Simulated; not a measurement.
# GeC+ (quartet): from Hartree-Fock to the top rungs at distance Ge1–C2 = 3.129 Å, cc-pVDZ

Aim: climb from Hartree-Fock through coupled cluster and multireference methods for GeC+ (quartet) at one geometry and basis, and see what each rung misses.

Program: an electronic-structure code, Gaussian basis. Level of theory: cc-pVDZ, core rule «outside noble gas», up to 15 orbitals frozen. These are calculated values, not measurements.

The runs, in order: UHF; CCSD(T) on ROHF; CCSD(T) on UHF; BCCD(T) on ROHF; CISD; CCSDT(Q) on ROHF; CCSDT(Q) on UHF; CASSCF and MRCISD+Q, 5 electrons in 5 orbitals; CASSCF and NEVPT2, 5 electrons in 5 orbitals; CASSCF and MRCISD+Q, 7 electrons in 8 orbitals; CASSCF and NEVPT2, 7 electrons in 8 orbitals; Full CI.

15 further runs of the same task are left out: 11 that didn't finish, 4 set aside as unsound or not needed.

## 1. The geometry

The geometry derives from a PBE0/def2-TZVP stationary point (not a proven minimum). One bond is set to the value named and the two fragments are kept rigid. No spin-orbit coupling is included. The filled d shell of Ge may be among the frozen orbitals whatever the setting's name suggests; the logs give the count.

2 atoms, charge 1, spin multiplicity 4.

Atoms are counted from 1 here; the program's logs count them from 0.

No contacts short enough for the rule that draws bonds.

In the tables R marks a restricted open-shell determinant and U an unrestricted one; 'pair' is the active space of 5 electrons in 5 orbitals; 'valence' is the active space of 7 electrons in 8 orbitals; energies count from the table's Hartree-Fock row.

## 2. UHF

in.yaml reads:

```yaml
crystal:
  periodic: [false, false, false]
  atoms:
    - {symbol: Ge, position_ang: [0.000000, 0.000000, 0.000000]}
    - {symbol: C, position_ang: [0.000000, 0.000000, 3.129000]}
basis:
  gaussian: {orbitals: cc-pVDZ}
total_charge: 1
magnetization: {spin_polarized: true, initial_magnetization: 3}
hamiltonian: {xc: hf}
output: {orbitals: {seedname: orbitals}}
```

Run with:

```bash
$ dft run in.yaml --threads 1 --pin off --events-out ev --progress --plain --max-ram 2393MiB
```

The log of the run:

```text
Functional definition: HF
  name "HF"
  cite "Fock, Z. Phys. 61, 126 (1930) doi:10.1007/BF01340294"
  parent pbe
  exchange = exact_x
  correlation = 0
462 factors; integrals over basis functions are off by at most 3.7e-4 eV
mean field evaluation 1: about -57482.8243 eV, gradient 1.9e1 eV
mean field evaluation 2: about -57482.8254 eV, gradient 1.9e1 eV
mean field evaluation 4: about -57487.3740 eV, gradient 4.4e0 eV
mean field evaluation 8: about -57487.2478 eV, gradient 2.5e0 eV
mean field evaluation 16: about -57489.6293 eV, gradient 1.3e-3 eV
mean field evaluation 32: about -57489.9897 eV, gradient 2.1e-5 eV
mean field evaluation 64: about -57489.9424 eV, gradient 8.3e-2 eV
mean field evaluation 96: about -57489.9824 eV, gradient 1.5e-1 eV
mean field evaluation 128: about -57489.9373 eV, gradient 8.7e-2 eV
mean field evaluation 160: about -57489.9326 eV, gradient 1.4e-1 eV
mean field evaluation 192: about -57486.7941 eV, gradient 2.9e0 eV
mean field evaluation 224: about -57487.3161 eV, gradient 6.6e-2 eV
mean field evaluation 256: about -57488.7020 eV, gradient 5.5e0 eV
mean field -57489.98974749 eV, -2112.7181551055 hartree, gradient 4.3e-6 eV, S^2 3.764618; 11 other end points of the search recorded, 0 dependent functions left out
reference -57489.98974749 eV, -2112.7181551055 hartree; 20, 17 occupied and 21, 24 virtual orbitals, 462 factors
Total energy: -57489.98974749 eV, -2112.7181551055 hartree
```

It took 2.6 s on 1 thread of Arm Neoverse V2, shared host.

From the report: ⟨S²⟩ of the determinant 3.765 (pure quartet: 3.75).

## 3. CCSD(T) on ROHF

in.yaml reads:

```yaml
crystal:
  periodic: [false, false, false]
  atoms:
    - {symbol: Ge, position_ang: [0.000000, 0.000000, 0.000000]}
    - {symbol: C, position_ang: [0.000000, 0.000000, 3.129000]}
basis:
  gaussian: {orbitals: cc-pVDZ}
total_charge: 1
magnetization: {spin_polarized: false, initial_magnetization: 3}
correlation: {method: ccsd_t, electrons: outside_noble_gas}
```

The command is unchanged.

The log of the run, cut to the lines that bear on the results:

```text
Functional definition: HF
  name "HF"
  cite "Fock, Z. Phys. 61, 126 (1930) doi:10.1007/BF01340294"
  parent pbe
[...]
462 factors; integrals over basis functions are off by at most 3.7e-4 eV
[...]
mean field -57489.79862471 eV, -2112.7111314730 hartree, gradient 1.6e-6 eV, S^2 3.750000; 22 other end points of the search recorded, 0 dependent functions left out
[...]
determinant -57489.79862471 eV, -2112.7111314730 hartree, with singles and doubles -57493.33580187 eV, -2112.8411203360 hartree
determinant -57489.73837496 eV, -2112.7089173356 hartree, with singles and doubles -57493.25855329 eV, -2112.8382815032 hartree
determinant -57489.40506287 eV, -2112.6966683422 hartree, with singles and doubles -57492.99853108 eV, -2112.8287258630 hartree
determinant -57489.27219834 eV, -2112.6917856608 hartree, with singles and doubles -57492.80118915 eV, -2112.8214736810 hartree
[...]
determinant -57489.79862471 eV, -2112.7111314730 hartree, with singles and doubles -57493.33885522 eV, -2112.8412325447 hartree
determinant -57489.73837496 eV, -2112.7089173356 hartree, with singles and doubles -57493.25756384 eV, -2112.8382451413 hartree
determinant -57489.40506287 eV, -2112.6966683422 hartree, with singles and doubles -57493.01788902 eV, -2112.8294372543 hartree
determinant -57489.27219834 eV, -2112.6917856608 hartree, with singles and doubles -57492.80065465 eV, -2112.8214540386 hartree
15 core orbitals not correlated: weight in the atoms' cores, before any rotation towards them, 1.000 or more for the frozen orbitals, at most 0.000 for the correlated occupied ones
reference -57489.79862471 eV, -2112.7111314730 hartree; 5, 2 occupied and 21, 24 virtual orbitals, 462 factors
second order -2.39904104 eV of doubles, -0.12448167 eV of singles
cycle   1  -3.54022623 eV  change    4.3e-6 eV  update   3.7e-6
perturbative correction -0.06653841 eV, -0.0024452414 hartree
Total energy: -57493.40538935 eV, -2112.8436776287 hartree
```

Run time: 9 s. Hardware: 1 thread of Arm Neoverse V2, shared host.

From the report: correlation -3.6068 eV; T1 0.028; largest double amplitude 0.09.

## 4. CCSD(T) on UHF

Changes to in.yaml since step 3:

```diff
@@ -8,3 +8,3 @@
 total_charge: 1
-magnetization: {spin_polarized: false, initial_magnetization: 3}
+magnetization: {spin_polarized: true, initial_magnetization: 3}
 correlation: {method: ccsd_t, electrons: outside_noble_gas}
```

Same command.

The log of the run, cut to the lines that bear on the results:

```text
Functional definition: HF
  name "HF"
  cite "Fock, Z. Phys. 61, 126 (1930) doi:10.1007/BF01340294"
  parent pbe
[...]
462 factors; integrals over basis functions are off by at most 3.7e-4 eV
[...]
mean field -57489.98974749 eV, -2112.7181551055 hartree, gradient 1.4e-6 eV, S^2 3.764618; 26 other end points of the search recorded, 0 dependent functions left out
determinant -57489.98974749 eV, -2112.7181551055 hartree, with singles and doubles -57493.34299233 eV, -2112.8413845804 hartree
determinant -57489.93289119 eV, -2112.7160656752 hartree, with singles and doubles -57493.26709384 eV, -2112.8385953626 hartree
determinant -57489.62934012 eV, -2112.7049103791 hartree, with singles and doubles -57492.99876023 eV, -2112.8287342841 hartree
determinant -57489.51625678 eV, -2112.7007546430 hartree, with singles and doubles -57492.80792273 eV, -2112.8217211353 hartree
[...]
determinant -57489.93289119 eV, -2112.7160656752 hartree, with singles and doubles -57493.26603063 eV, -2112.8385562902 hartree
determinant -57489.62934012 eV, -2112.7049103791 hartree, with singles and doubles -57493.01689043 eV, -2112.8294005569 hartree
determinant -57489.51625678 eV, -2112.7007546430 hartree, with singles and doubles -57492.80844382 eV, -2112.8217402850 hartree
determinant -57487.49111031 eV, -2112.6263318827 hartree, with singles and doubles -57492.79764173 eV, -2112.8213433155 hartree
15 core orbitals not correlated: weight in the atoms' cores, before any rotation towards them, 1.000 or more for the frozen orbitals, at most 0.000 for the correlated occupied ones
reference -57489.98974749 eV, -2112.7181551055 hartree; 5, 2 occupied and 21, 24 virtual orbitals, 462 factors
second order -2.34345057 eV of doubles, -0.00000000 eV of singles
cycle   1  -3.35580158 eV  change    3.6e-6 eV  update   3.2e-6
perturbative correction -0.06232452 eV, -0.0022903837 hartree
Total energy: -57493.40787359 eV, -2112.8437689228 hartree
```

Wall time 15 s (1 thread of Arm Neoverse V2, shared host).

From the report: ⟨S²⟩ of the determinant 3.765 (pure quartet: 3.75); correlation -3.4181 eV; T1 0.023; largest double amplitude 0.08.

## 5. BCCD(T) on ROHF

Changes to in.yaml since step 4:

```diff
@@ -8,3 +8,3 @@
 total_charge: 1
-magnetization: {spin_polarized: true, initial_magnetization: 3}
-correlation: {method: ccsd_t, electrons: outside_noble_gas}
+magnetization: {spin_polarized: false, initial_magnetization: 3}
+correlation: {method: bccd_t, electrons: outside_noble_gas}
```

Same command.

The log of the run, cut to the lines that bear on the results:

```text
Functional definition: HF
  name "HF"
  cite "Fock, Z. Phys. 61, 126 (1930) doi:10.1007/BF01340294"
  parent pbe
[...]
462 factors; integrals over basis functions are off by at most 3.7e-4 eV
[...]
mean field -57489.79862471 eV, -2112.7111314730 hartree, gradient 1.6e-6 eV, S^2 3.750000; 22 other end points of the search recorded, 0 dependent functions left out
[...]
determinant -57489.79862471 eV, -2112.7111314730 hartree, with singles and doubles -57493.33580187 eV, -2112.8411203360 hartree
determinant -57489.73837496 eV, -2112.7089173356 hartree, with singles and doubles -57493.25855329 eV, -2112.8382815032 hartree
determinant -57489.40506287 eV, -2112.6966683422 hartree, with singles and doubles -57492.99853108 eV, -2112.8287258630 hartree
determinant -57489.27219834 eV, -2112.6917856608 hartree, with singles and doubles -57492.80118915 eV, -2112.8214736810 hartree
[...]
determinant -57489.73837496 eV, -2112.7089173356 hartree, with singles and doubles -57493.25756384 eV, -2112.8382451413 hartree
determinant -57489.40506287 eV, -2112.6966683422 hartree, with singles and doubles -57493.01788902 eV, -2112.8294372543 hartree
determinant -57489.27219834 eV, -2112.6917856608 hartree, with singles and doubles -57492.80065465 eV, -2112.8214540386 hartree
15 core orbitals not correlated: weight in the atoms' cores, before any rotation towards them, 1.000 or more for the frozen orbitals, at most 0.000 for the correlated occupied ones
reference -57489.79862471 eV, -2112.7111314730 hartree; 5, 2 occupied and 21, 24 virtual orbitals, 462 factors
second order -2.39904104 eV of doubles, -0.12448167 eV of singles
cycle   1  -3.54338588 eV  change   -3.2e-3 eV  update   5.6e-3
[...]
cycle  12  -3.53925310 eV  change    1.3e-6 eV  update   6.8e-6
perturbative correction -0.06691162 eV, -0.0024589565 hartree
Total energy: -57493.40478943 eV, -2112.8436555820 hartree
```

Run time: 9.5 s. Hardware: 1 thread of Arm Neoverse V2, shared host.

From the report: correlation -3.6062 eV; largest double amplitude 0.09.

## 6. CISD

Changes to in.yaml since step 5:

```diff
@@ -9,2 +9,2 @@
 magnetization: {spin_polarized: false, initial_magnetization: 3}
-correlation: {method: bccd_t, electrons: outside_noble_gas}
+correlation: {active_space: {ras: {orbitals: [2, 3, 21], electrons: 7, max_holes: 2, max_particles: 2}, fixed_orbitals: true}}
```

Launched as before.

The log of the run, cut to the lines that bear on the results:

```text
Functional definition: HF
  name "HF"
  cite "Fock, Z. Phys. 61, 126 (1930) doi:10.1007/BF01340294"
  parent pbe
[...]
462 factors; integrals over basis functions are off by at most 3.7e-4 eV
[...]
mean field -57489.79862471 eV, -2112.7111314730 hartree, gradient 1.6e-6 eV, S^2 3.750000; 18 other end points of the search recorded, 0 dependent functions left out
reference -57489.79862471 eV, -2112.7111314730 hartree; 20, 17 occupied and 21, 24 virtual orbitals, 462 factors
state -57493.17691269 eV, -2112.8352812663 hartree
Total energy: -57493.17691269 eV, -2112.8352812663 hartree
```

Wall time 3.5 s (1 thread of Arm Neoverse V2, shared host).

From the report: 6,478 determinants.

## 7. CCSDT(Q) on ROHF

Changes to in.yaml since step 6:

```diff
@@ -9,2 +9,2 @@
 magnetization: {spin_polarized: false, initial_magnetization: 3}
-correlation: {active_space: {ras: {orbitals: [2, 3, 21], electrons: 7, max_holes: 2, max_particles: 2}, fixed_orbitals: true}}
+correlation: {method: ccsdt_q, electrons: outside_noble_gas}
```

Same command.

The log of the run, cut to the lines that bear on the results:

```text
Functional definition: HF
  name "HF"
  cite "Fock, Z. Phys. 61, 126 (1930) doi:10.1007/BF01340294"
  parent pbe
[...]
757 factors; integrals over basis functions are off by at most 7.9e-8 eV
[...]
mean field -57489.79865640 eV, -2112.7111326375 hartree, gradient 3.0e-6 eV, S^2 3.750000; 21 other end points of the search recorded, 0 dependent functions left out
[...]
determinant -57489.79865640 eV, -2112.7111326375 hartree, with singles and doubles -57493.33584455 eV, -2112.8411219046 hartree
determinant -57489.73840688 eV, -2112.7089185085 hartree, with singles and doubles -57493.25859485 eV, -2112.8382830304 hartree
determinant -57489.40509272 eV, -2112.6966694391 hartree, with singles and doubles -57492.99857486 eV, -2112.8287274720 hartree
determinant -57489.27224158 eV, -2112.6917872496 hartree, with singles and doubles -57492.80124186 eV, -2112.8214756181 hartree
[...]
determinant -57489.73840688 eV, -2112.7089185085 hartree, with singles and doubles -57493.25760676 eV, -2112.8382467186 hartree
determinant -57489.40509272 eV, -2112.6966694391 hartree, with singles and doubles -57493.01793098 eV, -2112.8294387965 hartree
determinant -57489.27224158 eV, -2112.6917872496 hartree, with singles and doubles -57492.80070769 eV, -2112.8214559876 hartree
15 core orbitals not correlated: weight in the atoms' cores, before any rotation towards them, 1.000 or more for the frozen orbitals, at most 0.000 for the correlated occupied ones
reference -57489.79865640 eV, -2112.7111326375 hartree; 5, 2 occupied and 21, 24 virtual orbitals, 757 factors
second order -2.39905065 eV of doubles, -0.12448214 eV of singles
cycle   1  -3.19554070 eV  change   -6.7e-1 eV  update   7.3e-2
[...]
cycle  58  -3.71208203 eV  change   -1.6e-7 eV  update   8.2e-8
perturbative correction -0.04291715 eV, -0.0015771760 hartree
WARN: these amplitudes may be one of several solutions (largest doubles amplitude 0.53, level shift 0.00 eV)
Total energy: -57493.55365557 eV, -2112.8491263119 hartree
```

It took 16 s on 1 thread of Arm Neoverse V2, shared host.

From the report: correlation -3.7550 eV; T1 0.082; largest double amplitude 0.53. The report flags that the cluster equations may have other roots.

## 8. CCSDT(Q) on UHF

Changes to in.yaml since step 7:

```diff
@@ -8,3 +8,3 @@
 total_charge: 1
-magnetization: {spin_polarized: false, initial_magnetization: 3}
+magnetization: {spin_polarized: true, initial_magnetization: 3}
 correlation: {method: ccsdt_q, electrons: outside_noble_gas}
```

Same command.

The log of the run, cut to the lines that bear on the results:

```text
Functional definition: HF
  name "HF"
  cite "Fock, Z. Phys. 61, 126 (1930) doi:10.1007/BF01340294"
  parent pbe
[...]
757 factors; integrals over basis functions are off by at most 7.9e-8 eV
[...]
mean field -57489.98978005 eV, -2112.7181563020 hartree, gradient 2.3e-6 eV, S^2 3.764618; 28 other end points of the search recorded, 0 dependent functions left out
determinant -57489.98978005 eV, -2112.7181563020 hartree, with singles and doubles -57493.34303494 eV, -2112.8413861465 hartree
determinant -57489.93292478 eV, -2112.7160669097 hartree, with singles and doubles -57493.26713663 eV, -2112.8385969349 hartree
determinant -57489.62937274 eV, -2112.7049115779 hartree, with singles and doubles -57492.99880254 eV, -2112.8287358391 hartree
determinant -57489.51630049 eV, -2112.7007562492 hartree, with singles and doubles -57492.80797394 eV, -2112.8217230175 hartree
[...]
determinant -57489.62937274 eV, -2112.7049115779 hartree, with singles and doubles -57493.01693400 eV, -2112.8294021581 hartree
determinant -57489.51630049 eV, -2112.7007562492 hartree, with singles and doubles -57492.80849668 eV, -2112.8217422276 hartree
determinant -57487.49118018 eV, -2112.6263344507 hartree, with singles and doubles -57492.79769980 eV, -2112.8213454497 hartree
15 core orbitals not correlated: weight in the atoms' cores, before any rotation towards them, 1.000 or more for the frozen orbitals, at most 0.000 for the correlated occupied ones
reference -57489.98978005 eV, -2112.7181563020 hartree; 5, 2 occupied and 21, 24 virtual orbitals, 757 factors
second order -2.34345961 eV of doubles, -0.00000000 eV of singles
cycle   1  -2.99337752 eV  change   -6.5e-1 eV  update   7.4e-2
[...]
cycle  66  -3.51769180 eV  change   -1.6e-7 eV  update   6.8e-8
perturbative correction -0.04023417 eV, -0.0014785786 hartree
Total energy: -57493.54770602 eV, -2112.8489076700 hartree
```

Wall time 23 s (1 thread of Arm Neoverse V2, shared host).

From the report: ⟨S²⟩ of the determinant 3.765 (pure quartet: 3.75); correlation -3.5579 eV; T1 0.075; largest double amplitude 0.47.

## 9. CASSCF and MRCISD+Q, 5 electrons in 5 orbitals

in.yaml reads:

```yaml
crystal:
  periodic: [false, false, false]
  atoms:
    - {symbol: Ge, position_ang: [0.000000, 0.000000, 0.000000]}
    - {symbol: C, position_ang: [0.000000, 0.000000, 3.129000]}
basis:
  gaussian: {orbitals: cc-pVDZ}
total_charge: 1
magnetization: {spin_polarized: false, initial_magnetization: 3}
correlation: {method: fic_mrcisd_q, electrons: outside_noble_gas, active_space: {window: {electrons: 5, orbitals: 5}}}
```

The command is unchanged.

The log of the run, cut to the lines that bear on the results:

```text
Functional definition: HF
  name "HF"
  cite "Fock, Z. Phys. 61, 126 (1930) doi:10.1007/BF01340294"
  parent pbe
[...]
462 factors; integrals over basis functions are off by at most 3.7e-4 eV
[...]
mean field -57489.79862471 eV, -2112.7111314730 hartree, gradient 1.6e-6 eV, S^2 3.750000; 18 other end points of the search recorded, 0 dependent functions left out
reference -57489.79862471 eV, -2112.7111314730 hartree; 20, 17 occupied and 21, 24 virtual orbitals, 462 factors
state -57490.29131313 eV, -2112.7292374383 hartree
contracted CI cycle   1: correlation 0.00000000 eV, 0.0000000000 hartree, residual 1.14e1 eV
contracted CI cycle   2: correlation -2.85008912 eV, -0.1047388435 hartree, residual 1.79e0 eV
contracted CI cycle   3: correlation -2.92943982 eV, -0.1076549276 hartree, residual 4.17e-1 eV
contracted CI cycle   4: correlation -2.93417854 eV, -0.1078290724 hartree, residual 1.71e-1 eV
[...]
contracted CI cycle   8: correlation -3.04343036 eV, -0.1118440028 hartree, residual 4.05e-2 eV
contracted CI cycle   9: correlation -3.04348255 eV, -0.1118459208 hartree, residual 1.97e-2 eV
contracted CI cycle  10: correlation -3.04349341 eV, -0.1118463200 hartree, residual 7.83e-3 eV
contracted CI cycle  11: correlation -3.04349505 eV, -0.1118463800 hartree, residual 3.27e-3 eV
contracted CI cycle  12: correlation -3.04349533 eV, -0.1118463904 hartree, residual 1.32e-3 eV
state -57490.16135733 eV, -2112.7244616508 hartree; corrected -57493.46867703 eV, -2112.8460034081 hartree
state -57490.16135733 eV, -2112.7244616508 hartree; corrected -57493.46867703 eV, -2112.8460034081 hartree
the orbitals are reached from a further start. From the first start the search ends at -57490.29099322 eV, -2112.7292256822 hartree
WARN: the results are in doubt because another end's mean lies 0.130 eV lower, and its corrected mean 0.004 eV higher
Total energy: -57493.46867703 eV, -2112.8460034081 hartree
In doubt: another end's mean lies 0.130 eV lower, and its corrected mean 0.004 eV higher
```

Run time: 8.5 s. Hardware: 1 thread of Arm Neoverse V2, shared host.

From the report: 8 determinants; active occupations 1.96, 1.00, 1.00, 1.00, 0.04. The program marks this result as in doubt; its last lines say why.

## 10. CASSCF and NEVPT2, 5 electrons in 5 orbitals

Changes to in.yaml since step 9:

```diff
@@ -9,2 +9,2 @@
 magnetization: {spin_polarized: false, initial_magnetization: 3}
-correlation: {method: fic_mrcisd_q, electrons: outside_noble_gas, active_space: {window: {electrons: 5, orbitals: 5}}}
+correlation: {method: sc_nevpt2, electrons: outside_noble_gas, active_space: {window: {electrons: 5, orbitals: 5}}}
```

The command is unchanged.

The log of the run, cut to the lines that bear on the results:

```text
Functional definition: HF
  name "HF"
  cite "Fock, Z. Phys. 61, 126 (1930) doi:10.1007/BF01340294"
  parent pbe
[...]
462 factors; integrals over basis functions are off by at most 3.7e-4 eV
[...]
mean field -57489.79862471 eV, -2112.7111314730 hartree, gradient 1.6e-6 eV, S^2 3.750000; 18 other end points of the search recorded, 0 dependent functions left out
reference -57489.79862471 eV, -2112.7111314730 hartree; 20, 17 occupied and 21, 24 virtual orbitals, 462 factors
state -57490.29131313 eV, -2112.7292374383 hartree
state -57490.29131313 eV, -2112.7292374383 hartree; corrected -57492.53867445 eV, -2112.8118264438 hartree
state -57490.16135733 eV, -2112.7244616508 hartree
state -57490.16135733 eV, -2112.7244616508 hartree; corrected -57492.39884048 eV, -2112.8066876401 hartree
state -57490.29131313 eV, -2112.7292374383 hartree; corrected -57492.53867445 eV, -2112.8118264438 hartree
Total energy: -57492.53867445 eV, -2112.8118264438 hartree
```

Wall time 8.5 s (1 thread of Arm Neoverse V2, shared host).

From the report: 8 determinants; active occupations 1.96, 1.00, 1.00, 1.00, 0.04.

(Continued in part 2 of 2.)
